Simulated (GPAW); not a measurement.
YScO2:

```xyz
4
Lattice="1.7933 1.0353 6.1318 -1.7933 1.0353 6.1318 0.0000 -2.0707 6.1318" Properties=species:S:1:pos:R:3 pbc="T T T"
Y     0.0000    0.0000    9.1977
Sc    0.0000    0.0000    0.0000
O     0.0000    0.0000   16.3723
O     0.0000    0.0000    2.0231
```

The cell comes from a database or a generator and needn't be the stable form of this composition.

Base run:

* Program: GPAW 26.7.0
* Functional: PBEsol
* Potentials or basis: PAW data sets generated in the run's folder for this functional
* Cutoff: 800 eV
* Basis: pw
* k mesh: 6 × 6 × 6
* Occupations: fermi-dirac, width 0.05 eV
* Spin: no spin polarisation

Its results: pressure -5.5 GPa; largest force 0.104 eV/Å.

Q: The run is repeated on the same cell with these changes: functional from PBEsol to LDA; potentials or basis from PAW data sets generated in the run's folder for this functional to the program's PAW data sets (release 1.2.1) made for this functional. What comes out?

A: Pressure -9.1 GPa; largest force 0.005 eV/Å.

Not every run made on this cell is shown here.

Wall-clock times with 4 atoms in the input: PBEsol band structure, 11 min; LDA band structure, 11 min. They ran on one thread of Arm Neoverse V2. The times give a sense of scale, and aren't a controlled comparison. The hosts were shared with other jobs, which can slow a run.
